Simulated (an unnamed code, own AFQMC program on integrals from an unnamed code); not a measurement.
# The ruthenium atom (quintet): quantum Monte Carlo beside coupled cluster, def2-TZVP, part 2 of 2

unnamed code, Gaussian basis, and an in-house AFQMC program on its integrals; all values are calculated; def2-TZVP, frozen cores. The steps go on from the part before.

### 8 wB97M-V (unrestricted)

File in.yaml:

```yaml
crystal:
  periodic: [false, false, false]
  atoms:
    - {symbol: Ru, position_ang: [0.000000, 0.000000, 0.000000]}
basis:
  gaussian: {orbitals: def2-TZVP}
magnetization: {spin_polarized: true, initial_magnetization: 4}
hamiltonian: {xc: {name: wB97M-V}}
output: {orbitals: {seedname: orbitals}}
```

Started as:

```console
$ dft run in.yaml --threads 1 --pin off --events-out ev --progress --plain --max-ram 5120MiB --backend cpu
```

The log of the run:

```text
Functional definition: wB97M-V
  name "wB97M-V"
  cite "Mardirossian & Head-Gordon, J. Chem. Phys. 144, 214110 (2016) doi:10.1063/1.4952647"
  cite "Becke, J. Chem. Phys. 107, 8554 (1997) doi:10.1063/1.475007"
  cite "Vydrov & Van Voorhis, J. Chem. Phys. 133, 244103 (2010) doi:10.1063/1.3521275"
  # Of w^i u^j: cxij and so on, Table III.
  parameter omega = 0.3/bohr
  parameter cx = 0.15
  parameter cx01 = 1.007
  parameter cx10 = 0.259
  parameter css00 = 0.443
  parameter css04 = -1.437
  parameter css10 = -4.535
  parameter css20 = -3.390
  parameter css43 = 4.278
  parameter cos00 = 1.000
  parameter cos10 = 1.358
  parameter cos20 = 2.924
  parameter cos21 = -8.812
  parameter cos60 = -1.390
  parameter cos61 = 9.142
  parameter b = 6.0
  parameter c = 0.01
  gx(w, u) = 1 - cx + cx01*u + cx10*w
  gss(w, u) = css00 + css04*u^4 + css10*w + css20*w^2 + css43*w^4*u^3
  gos(w, u) = cos00 + cos10*w + (cos20 + cos21*u)*w^2 + (cos60 + cos61*u)*w^6
  exchange = spin_sum(e_x_unif_sr(omega)*gx(b97_w, b97_u_x)) + cx*exact_x_sr(omega) + exact_x_lr(omega)
  correlation = spin_sum(e_c_pw_mod_same_spin*gss(b97_w, b97_u_same))
      + integral(e_c_pw_mod_opposite_spin*gos(b97_w_opposite, b97_u_opposite)) + vv10(b, c)
356 factors; their error is unknown
60 factors; integrals over basis functions are off by at most 1.4e-4 eV
mean field evaluation 1: about -2575.1673 eV, gradient 2.0e1 eV
mean field evaluation 2: about -2575.7205 eV, gradient 1.8e1 eV
mean field evaluation 4: about -2576.7376 eV, gradient 9.3e-1 eV
mean field evaluation 8: about -2577.0912 eV, gradient 7.0e-1 eV
mean field evaluation 16: about -2577.1876 eV, gradient 6.2e-5 eV
mean field evaluation 32: about -2577.0460 eV, gradient 1.3e0 eV
mean field -2577.18757694 eV, -94.7098965720 hartree, gradient 2.2e-5 eV, S^2 6.002083; 6 other end points of the search recorded, 0 dependent functions left out
reference -2577.18760647 eV, -94.7098976573 hartree; 10, 6 occupied and 30, 34 virtual orbitals, 356 factors
Total energy: -2577.18760647 eV, -94.7098976573 hartree
```

Wall time 6.5 s (1 thread of AMD EPYC 7R13 (Zen 3), shared host); peak memory 1.5 GiB.

From the report: ⟨S²⟩ of the determinant 6.002 (pure quintet: 6.00).

### 9 B2PLYP (unrestricted)

in.yaml: that of step 8 with these lines changed.

```diff
@@ -7,3 +7,3 @@
 magnetization: {spin_polarized: true, initial_magnetization: 4}
-hamiltonian: {xc: {name: wB97M-V}}
-output: {orbitals: {seedname: orbitals}}
+hamiltonian: {xc: {name: B2PLYP}}
+correlation: {electrons: outside_noble_gas}
```

Same command.

The log of the run:

```text
Functional definition: B2PLYP
  name "B2PLYP"
  cite "Grimme, J. Chem. Phys. 124, 034108 (2006) doi:10.1063/1.2148954"
  cite "Becke, Phys. Rev. A 38, 3098 (1988) doi:10.1103/PhysRevA.38.3098"
  cite "Lee, Yang & Parr, Phys. Rev. B 37, 785 (1988) doi:10.1103/PhysRevB.37.785"
  parameter a = 0.53
  parameter c = 0.27
  exchange = (1 - a)*b88_x + a*exact_x
  correlation = (1 - c)*lyp_c + c*(mp2_os + mp2_ss)
249 factors; integrals over basis functions are off by at most 2.2e-4 eV
mean field evaluation 1: about -2571.0826 eV, gradient 1.9e1 eV
mean field evaluation 2: about -2571.0836 eV, gradient 1.9e1 eV
mean field evaluation 4: about -2572.5126 eV, gradient 1.3e0 eV
mean field evaluation 8: about -2572.8568 eV, gradient 1.4e0 eV
mean field evaluation 16: about -2573.1052 eV, gradient 4.3e-7 eV
mean field evaluation 32: about -2572.3060 eV, gradient 8.6e0 eV
mean field -2573.10520465 eV, -94.5598721577 hartree, gradient 5.6e-7 eV, S^2 6.001894; 6 other end points of the search recorded, 0 dependent functions left out
4 core orbitals not correlated: weight in the atoms' cores, before any rotation towards them, 1.000 or more for the frozen orbitals, at most 0.000 for the correlated occupied ones
reference -2573.10529875 eV, -94.5598756158 hartree; 6, 2 occupied and 30, 34 virtual orbitals, 249 factors
second order -4.40669905 eV of doubles, -0.00000000 eV of singles
Total energy: -2574.29510750 eV, -94.6036002806 hartree
```

It took 1.4 s on 1 thread of AMD EPYC 7R13 (Zen 3), shared host; peak memory 1.5 GiB.

From the report: ⟨S²⟩ of the determinant 6.002 (pure quintet: 6.00).

### 10 Phaseless AFQMC, CISD trial on UHF

It reads the integrals that the CCSD(T) run on this determinant wrote.

Started as:

```console
$ afqmc ham --method phaseless --trial cisd --walkers 4000 --populations 20 --least-time 60 --time-step 0.005 --steps-per-block 50 --equilibration-blocks 40 --max-blocks 4000 --target-error 0.0001 --factor-cut 1e-05 --start spin_pure --seed 6584 --release-times 0.24,0.5,1,1.5 --release-step 0.02 --release-every 3 --taylor-order 6
```

The log of the run:

```text
orbitals 36  electrons 6 2  factors 249 of 249
reference energy -94.12114245 Eh
CCSD correlation -0.14205914 Eh in 9 cycles, weight of the determinant in the CISD state 0.9502
energy of the start -94.263218 Eh
 block  time / (1/Eh)  mean weight  energy / Eh
     1     0.250  1.0001  -94.262711
     2     0.500  0.9998  -94.263675
     3     0.750  0.9997  -94.264289
     4     1.000  1.0000  -94.264669
     5     1.250  0.9999  -94.265155
     6     1.500  0.9999  -94.265430
     7     1.750  0.9998  -94.265594
     8     2.000  1.0000  -94.265590
     9     2.250  0.9998  -94.265819
    10     2.500  0.9999  -94.266293
    11     2.750  0.9998  -94.265983
    13     3.250  1.0000  -94.266286
    15     3.750  1.0001  -94.266269
    17     4.250  0.9999  -94.266336
    19     4.750  1.0001  -94.266331
    21     5.250  0.9999  -94.266255
    23     5.750  1.0002  -94.266176
    25     6.250  0.9999  -94.266686
    27     6.750  1.0000  -94.266274
    29     7.250  1.0000  -94.266277
    31     7.750  1.0000  -94.266503
    33     8.250  1.0002  -94.266653
    35     8.750  1.0001  -94.266336
    37     9.250  1.0000  -94.266233
    39     9.750  0.9997  -94.266701
    41    10.250  0.9997  -94.266232
    43    10.750  0.9997  -94.266536
    45    11.250  0.9998  -94.266267
    47    11.750  1.0000  -94.266386
    49    12.250  1.0000  -94.266406
    51    12.750  1.0002  -94.266544
    53    13.250  0.9999  -94.266351
    55    13.750  1.0002  -94.266058
    57    14.250  1.0001  -94.266130
    59    14.750  1.0001  -94.265853
    61    15.250  0.9999  -94.266015
    63    15.750  1.0000  -94.265910
    65    16.250  1.0003  -94.265755
    67    16.750  0.9999  -94.265936
    69    17.250  0.9999  -94.266196
    71    17.750  0.9999  -94.265936
    73    18.250  0.9999  -94.265881
    75    18.750  1.0001  -94.265796
    77    19.250  1.0001  -94.266253
    79    19.750  1.0000  -94.266489
    81    20.250  0.9996  -94.265883
    83    20.750  0.9999  -94.265887
    85    21.250  1.0005  -94.265814
    87    21.750  1.0000  -94.265941
    89    22.250  0.9999  -94.266283
error from the spread of 20 populations
released: time / (1/Eh)  energy / Eh  error  mean overlap
  0.24  -94.266279  0.000050  0.9996
  0.50  -94.266334  0.000042  0.9986
  1.00  -94.266440  0.000060  0.9950
  1.50  -94.266452  0.000071  0.9946
energy -94.266122 +/- 0.000033 Eh
```

Energy -2565.1119 ± 0.0009 eV. Caveats: constraint bias not in the error.

### 11 Phaseless AFQMC, single-determinant trial on UHF

It reads the integrals that the CCSD(T) run on this determinant wrote.

Started as:

```console
$ afqmc ham --method phaseless --trial hf --walkers 4000 --populations 20 --least-time 40 --time-step 0.005 --steps-per-block 20 --equilibration-blocks 160 --max-blocks 4000 --target-error 0.00051 --factor-cut 1e-05 --start spin_pure --seed 2515 --taylor-order 6
```

The log of the run:

```text
orbitals 36  electrons 6 2  factors 249 of 249
reference energy -94.12114245 Eh
CCSD correlation -0.14205914 Eh in 9 cycles, weight of the determinant in the CISD state 0.9502
energy of the start -94.121145 Eh
 block  time / (1/Eh)  mean weight  energy / Eh
     1     0.100  1.0007  -94.166987
     2     0.200  1.0012  -94.194817
     3     0.300  1.0014  -94.212822
     4     0.400  1.0011  -94.226547
     5     0.500  1.0007  -94.235838
     6     0.600  1.0005  -94.242872
     7     0.700  1.0002  -94.249757
     8     0.800  1.0003  -94.252382
     9     0.900  1.0002  -94.252560
    10     1.000  1.0003  -94.254819
    13     1.300  1.0000  -94.257656
    19     1.900  1.0001  -94.260035
    25     2.500  1.0000  -94.263825
    31     3.100  1.0001  -94.261680
    37     3.700  1.0001  -94.264738
    43     4.300  0.9998  -94.263941
    49     4.900  0.9999  -94.265471
    55     5.500  0.9999  -94.265219
    61     6.100  0.9998  -94.270629
    67     6.700  0.9998  -94.267286
    73     7.300  1.0000  -94.265503
    79     7.900  1.0002  -94.261224
    85     8.500  1.0001  -94.264852
    91     9.100  1.0001  -94.266344
    97     9.700  1.0001  -94.267857
   103    10.300  1.0002  -94.264530
   109    10.900  1.0001  -94.266770
   115    11.500  1.0000  -94.263645
   121    12.100  1.0000  -94.264995
   127    12.700  1.0000  -94.262838
   133    13.300  1.0001  -94.261666
   139    13.900  0.9999  -94.261226
   145    14.500  1.0001  -94.263812
   151    15.100  1.0001  -94.264526
   157    15.700  0.9998  -94.263143
   163    16.300  1.0001  -94.259446
   169    16.900  1.0001  -94.265605
   175    17.500  0.9999  -94.263574
   181    18.100  0.9999  -94.263601
   187    18.700  1.0001  -94.262436
   193    19.300  0.9997  -94.260704
   199    19.900  1.0005  -94.266671
   205    20.500  1.0000  -94.264411
   211    21.100  1.0000  -94.268463
   217    21.700  0.9996  -94.260417
   223    22.300  0.9996  -94.262364
   229    22.900  0.9996  -94.263313
   235    23.500  0.9999  -94.262830
   241    24.100  1.0004  -94.265057
   247    24.700  0.9998  -94.264350
   253    25.300  0.9998  -94.263300
   259    25.900  1.0000  -94.262823
error from the spread of 20 populations
energy -94.263587 +/- 0.000483 Eh
```

Energy -2565.0429 ± 0.0131 eV. Caveats: constraint bias not in the error.

### 12 Free-projection AFQMC, CISD trial on UHF

It reads the integrals that the CCSD(T) run on this determinant wrote.

Started as:

```console
$ afqmc ham --method free --trial cisd --walkers 4000 --time-step 0.03 --max-blocks 4000 --target-error 0.0002 --factor-cut 1e-05 --seed 7747 --times 0,0.3,0.6,1.2,1.8,2.4,3.6,4.8,6 --taylor-order 8
```

The log of the run:

```text
orbitals 36  electrons 6 2  factors 249 of 249
reference energy -94.12114245 Eh
CCSD correlation -0.14205914 Eh in 9 cycles, weight of the determinant in the CISD state 0.9502
repeat  energy at the last time / Eh  error
    10  -94.266595  0.000072
    20  -94.266632  0.000056
    30  -94.266631  0.000042
time / (1/Eh)  energy / Eh  error  mean overlap
  0.00  -94.263203  0.000010  1.0525
  0.30  -94.265098  0.000013  1.0516
  0.60  -94.265746  0.000013  1.0500
  1.20  -94.266220  0.000017  1.0479
  1.80  -94.266376  0.000022  1.0477
  2.40  -94.266462  0.000019  1.0472
  3.60  -94.266508  0.000031  1.0488
  4.80  -94.266603  0.000040  1.0502
  6.00  -94.266641  0.000042  1.0547
energy -94.266641 +/- 0.000042 Eh
```

Hardware: 1 × NVIDIA H100 80GB HBM3 with 2 threads of AMD EPYC 7R13 (Zen 3), shared host.

Energy -2565.1260 ± 0.0012 eV. Caveats: remainder of the start not in the error.

### 13 AFQMC on the ladder

On the UHF determinant, counted from CCSDT(Q) (a yardstick, not exact):

```
                                                              level  energy (eV)  from CCSDT(Q) (meV)  statistical error (meV)
                                                                 HF   -2561.1668              +3957.5                               
                                                                MP2   -2564.8638               +260.5                               
                                                               CCSD   -2565.0324                +91.9                               
                                                            CCSD(T)   -2565.1105                +13.8                               
                                                           CCSDT(Q)   -2565.1243                  0.0                               
              Phaseless AFQMC, CISD trial, step 0.005, 4000 walkers   -2565.1119                +12.4                      0.9
Phaseless AFQMC, single-determinant trial, step 0.005, 4000 walkers   -2565.0429                +81.4                     13.1
         Free-projection AFQMC, CISD trial, step 0.03, 4000 walkers   -2565.1260                 -1.7                      1.2
```

The functionals' totals stand on their own zeros and serve differences with other points: PBE -2580.107 eV; r2SCAN -2580.653 eV; PBE0 -2579.482 eV; B3LYP -2580.690 eV; wB97M-V -2577.188 eV; B2PLYP -2574.295 eV.

### 14 Outcome

This closing draws on all 2 parts.

| quantity | value |
| --- | --- |
| CCSD(T) on UHF from CCSDT(Q) | +13.8 meV |
| Phaseless AFQMC, CISD trial on UHF from CCSDT(Q) | +12.4 ± 0.9 meV |
| Phaseless AFQMC, single-determinant trial on UHF from CCSDT(Q) | +81.4 ± 13.1 meV |
| Free-projection AFQMC, CISD trial on UHF from CCSDT(Q) | -1.7 ± 1.2 meV |

**Reading.** On UHF the phaseless walk with the CISD trial lies +12.4 meV from CCSDT(Q), 14 times its error bar. A single-determinant trial moves the result by +69.0 meV. Free projection has no constraint; at the last time it gives -1.7 ± 1.2 meV, and from a start that isn't spin pure other spins can mix in. Error bars are statistical and leave out the constraint, the time step and what remains of the start. Ru carries a core potential, and spin-orbit coupling is left out.
